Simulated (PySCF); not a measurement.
**B2O2 (diboron dioxide): PBE/aug-cc-pVDZ**

What is the vertical electron affinity of B2O2 (diboron dioxide) at PBE/aug-cc-pVDZ? 

Program for the calculation: PySCF 2.14.0.

1 further run of the same task is left out (set aside as unsound or not needed). Runs told in other sessions of the task aren't counted.

## Step 1: The molecule

B2O2 has 4 atoms, charge 0, and is taken as a singlet. As SMILES, `O=BB=O`. The coordinates come from a GFN2-xTB relaxation.

Bond lengths: O1–B2 1.188 Å, B2–B3 1.619 Å, B3–O4 1.188 Å. Angles: O1–B2–B3 179.4°, B2–B3–O4 179.6°.

## Step 2: The energy at PBE/aug-cc-pVDZ

job.py

```python
# diboron dioxide
from pyscf import gto, dft

mol = gto.Mole()
mol.atom = 'O -0.733460 0.451810 1.802120; B -0.300580 0.189000 0.727450; B 0.295060 -0.182970 -0.731290; O 0.738970 -0.457840 -1.798280'
mol.verbose = 4
mol.max_memory = 1860
mol.basis = 'aug-cc-pvdz'
mol.spin = 0
mol.build()

ks = dft.RKS(mol)
ks.xc = 'pbe'
ks.conv_tol = 1e-10
ks.grids.level = 5
ks.kernel()
if not ks.converged:
    ks = ks.newton().run(ks.mo_coeff, ks.mo_occ)

e_final = ks.e_tot
print('Final energy', e_final)
```

Command:

```bash
$ OMP_NUM_THREADS=1 python job.py
```

Output:

```text
<dir> SyntaxWarning: invalid escape sequence '\W'
  S = {(paw_set(r)[0], bool(re.search(r"spin_orbit\W+true|paw_fr", str((r.get("files") or {}).get("input") or "")) or re.search("(?i)spin.orbit\W+(value\W+)?(true|yes)|value\W+spin-orbit", json.dumps(r.get("inputs"), default=str)))) for r in records}

PySCF version 2.14.0

[INPUT] num. atoms = 4
[INPUT] num. electrons = 26
[INPUT] charge = 0
[INPUT] spin (= nelec alpha-beta = 2S) = 0
[INPUT] symmetry False subgroup None
[INPUT] Mole.unit = angstrom
[INPUT] Symbol           X                Y                Z      unit          X                Y                Z       unit  Magmom
[INPUT]  1 O     -0.733460000000   0.451810000000   1.802120000000 AA   -1.386038523323   0.853797160340   3.405513243601 Bohr   0.0
[INPUT]  2 B     -0.300580000000   0.189000000000   0.727450000000 AA   -0.568013878522   0.357158237543   1.374681269315 Bohr   0.0
[INPUT]  3 B      0.295060000000  -0.182970000000  -0.731290000000 AA    0.557582590314  -0.345763189012  -1.381937817633 Bohr   0.0
[INPUT]  4 O      0.738970000000  -0.457840000000  -1.798280000000 AA    1.396450914270  -0.865192208871  -3.398256695283 Bohr   0.0

nuclear repulsion = 67.3679120943379
number of shells = 32
number of NR pGTOs = 140
number of NR cGTOs = 92
basis = aug-cc-pvdz
ecp = {}

******** <class 'pyscf.dft.rks.RKS'> ********
method = RKS
initial guess = minao
damping factor = 0
level_shift factor = 0
DIIS = <class 'pyscf.scf.diis.CDIIS'>
diis_start_cycle = 1
diis_space = 8
diis_damp = 0
SCF conv_tol = 1e-10
SCF conv_tol_grad = None
SCF max_cycles = 50
direct_scf = True
direct_scf_tol = 1e-13
XC library pyscf.dft.libxc version 7.0.0
    S. Lehtola, C. Steigemann, M. J.T. Oliveira, and M. A.L. Marques.,  SoftwareX 7, 1–5 (2018)
XC functionals = pbe
    J. P. Perdew, K. Burke, and M. Ernzerhof.,  Phys. Rev. Lett. 77, 3865 (1996)
    J. P. Perdew, K. Burke, and M. Ernzerhof.,  Phys. Rev. Lett. 78, 1396 (1997)
    J. P. Perdew, K. Burke, and M. Ernzerhof.,  Phys. Rev. Lett. 77, 3865 (1996)
    J. P. Perdew, K. Burke, and M. Ernzerhof.,  Phys. Rev. Lett. 78, 1396 (1997)
radial grids:
    Treutler-Ahlrichs [JCP 102, 346 (1995); DOI:10.1063/1.469408] (M4) radial grids

becke partition: Becke, JCP 88, 2547 (1988); DOI:10.1063/1.454033
pruning grids: <function nwchem_prune>
grids dens level: 5
symmetrized grids: False
atomic radii adjust function: <function treutler_atomic_radii_adjust>
small_rho_cutoff = 0
Set gradient conv threshold to 1e-05
Initial guess from minao.
tot grids = 172272
init E= -200.373722150641
  HOMO = -0.457856981414608  LUMO = -0.149102395211841  gap/eV = 8.40164
cycle= 1 E= -199.738598654132  delta_E= 0.635  |g|= 1.18  |ddm|= 5.13
  HOMO = -0.181035450139112  LUMO = -0.0243867184659538  gap/eV = 4.26263
cycle= 2 E= -196.414047872396  delta_E= 3.32  |g|= 3.86  |ddm|= 3.77
  HOMO = -0.330286390281628  LUMO = -0.0886372926998668  gap/eV = 6.57561
cycle= 3 E= -200.017099434304  delta_E= -3.6  |g|= 0.173  |ddm|= 3.44
  HOMO = -0.35984591349014  LUMO = -0.13581523454066  gap/eV = 6.09619
cycle= 4 E= -200.02501428118  delta_E= -0.00791  |g|= 0.104  |ddm|= 0.328
  HOMO = -0.349434560866475  LUMO = -0.122328751142964  gap/eV = 6.17986
cycle= 5 E= -200.028010210217  delta_E= -0.003  |g|= 0.0184  |ddm|= 0.242
  HOMO = -0.350090884638175  LUMO = -0.121951812474529  gap/eV = 6.20798
cycle= 6 E= -200.028080477798  delta_E= -7.03e-05  |g|= 0.00623  |ddm|= 0.016
  HOMO = -0.35016406737063  LUMO = -0.121948824548803  gap/eV = 6.21005
cycle= 7 E= -200.02808568606  delta_E= -5.21e-06  |g|= 0.00373  |ddm|= 0.00434
  HOMO = -0.350253706834538  LUMO = -0.121947384336883  gap/eV = 6.21253
cycle= 8 E= -200.028088536462  delta_E= -2.85e-06  |g|= 0.000393  |ddm|= 0.0026
  HOMO = -0.350248700405922  LUMO = -0.121926917318156  gap/eV = 6.21295
cycle= 9 E= -200.028088569612  delta_E= -3.32e-08  |g|= 4.45e-05  |ddm|= 0.000558
  HOMO = -0.350251135820029  LUMO = -0.121927505825693  gap/eV = 6.21300
cycle= 10 E= -200.028088570033  delta_E= -4.21e-10  |g|= 5.75e-06  |ddm|= 3.07e-05
  HOMO = -0.350251666543136  LUMO = -0.121927881198122  gap/eV = 6.21301
cycle= 11 E= -200.028088570043  delta_E= -1e-11  |g|= 2.75e-07  |ddm|= 9.33e-06
  HOMO = -0.350251598886919  LUMO = -0.121927866601525  gap/eV = 6.21301
Extra cycle  E= -200.028088570042  delta_E= 5.12e-13  |g|= 9.13e-07  |ddm|= 8.69e-07
converged SCF energy = -200.028088570042
Final energy -200.02808857004243
```

Run time: 11 s. Hardware: 1 thread of Arm Neoverse V2, shared host; peak memory 0.44 GiB.

## Step 3: The doublet anion

input.py

```python
from pyscf import gto, dft

system = gto.M(
    atom='O -0.733460 0.451810 1.802120; B -0.300580 0.189000 0.727450; B 0.295060 -0.182970 -0.731290; O 0.738970 -0.457840 -1.798280',
    verbose=4,
    charge=-1,
    basis='aug-cc-pvdz',
    spin=1,
    max_memory=1860,
)

mf = dft.UKS(system)
mf.xc = 'pbe'
mf.grids.level = 5
mf.conv_tol = 1e-10
mf.kernel()
if not mf.converged:
    mf = mf.newton().run(mf.mo_coeff, mf.mo_occ)

energy = mf.e_tot
print(f'total energy: {energy:.8f} hartree')
```

Command:

```bash
$ OMP_NUM_THREADS=1 python input.py
```

Output:

```text
<dir> SyntaxWarning: invalid escape sequence '\W'
  S = {(paw_set(r)[0], bool(re.search(r"spin_orbit\W+true|paw_fr", str((r.get("files") or {}).get("input") or "")) or re.search("(?i)spin.orbit\W+(value\W+)?(true|yes)|value\W+spin-orbit", json.dumps(r.get("inputs"), default=str)))) for r in records}

PySCF version 2.14.0

[INPUT] num. atoms = 4
[INPUT] num. electrons = 27
[INPUT] charge = -1
[INPUT] spin (= nelec alpha-beta = 2S) = 1
[INPUT] symmetry False subgroup None
[INPUT] Mole.unit = angstrom
[INPUT] Symbol           X                Y                Z      unit          X                Y                Z       unit  Magmom
[INPUT]  1 O     -0.733460000000   0.451810000000   1.802120000000 AA   -1.386038523323   0.853797160340   3.405513243601 Bohr   0.0
[INPUT]  2 B     -0.300580000000   0.189000000000   0.727450000000 AA   -0.568013878522   0.357158237543   1.374681269315 Bohr   0.0
[INPUT]  3 B      0.295060000000  -0.182970000000  -0.731290000000 AA    0.557582590314  -0.345763189012  -1.381937817633 Bohr   0.0
[INPUT]  4 O      0.738970000000  -0.457840000000  -1.798280000000 AA    1.396450914270  -0.865192208871  -3.398256695283 Bohr   0.0

nuclear repulsion = 67.3679120943379
number of shells = 32
number of NR pGTOs = 140
number of NR cGTOs = 92
basis = aug-cc-pvdz
ecp = {}

[... 35 lines left out ...]
[... the frontier-level lines of each cycle are left out ...]
[... 56 lines left out ...]
converged SCF energy = -200.038578265795  <S^2> = 0.75105104  2S+1 = 2.0010508
total energy: -200.03857827 hartree
```

It took 22 s on 1 thread of Arm Neoverse V2, shared host; peak memory 0.46 GiB.

## Step 4: What came out

At PBE/aug-cc-pVDZ:

| quantity | value |
| --- | --- |
| singlet B2O2: total energy | -200.02809 Eh |
| singlet B2O2: dipole moment | 0.03 D |
| singlet B2O2: HOMO energy | -9.53 eV |
| singlet B2O2: LUMO energy | -3.32 eV |
| singlet B2O2: HOMO–LUMO gap | 6.21 eV |
| doublet anion: total energy | -200.03858 Eh |
| doublet anion: HOMO energy (highest over α and β) | 2.25 eV |
| doublet anion: LUMO energy (lowest over α and β) | 2.48 eV |
| doublet anion: ⟨S²⟩ | 0.751 |
| vertical electron affinity (to the doublet anion) | 0.285 eV |

At fixed nuclei the extra electron is bound by 0.29 eV (6.6 kcal/mol). The HOMO (doublet anion) lies at positive energy, 2.25 eV, from the functional's self-interaction, a short basis or an electron that isn't bound; only total energies against the neutral tell.
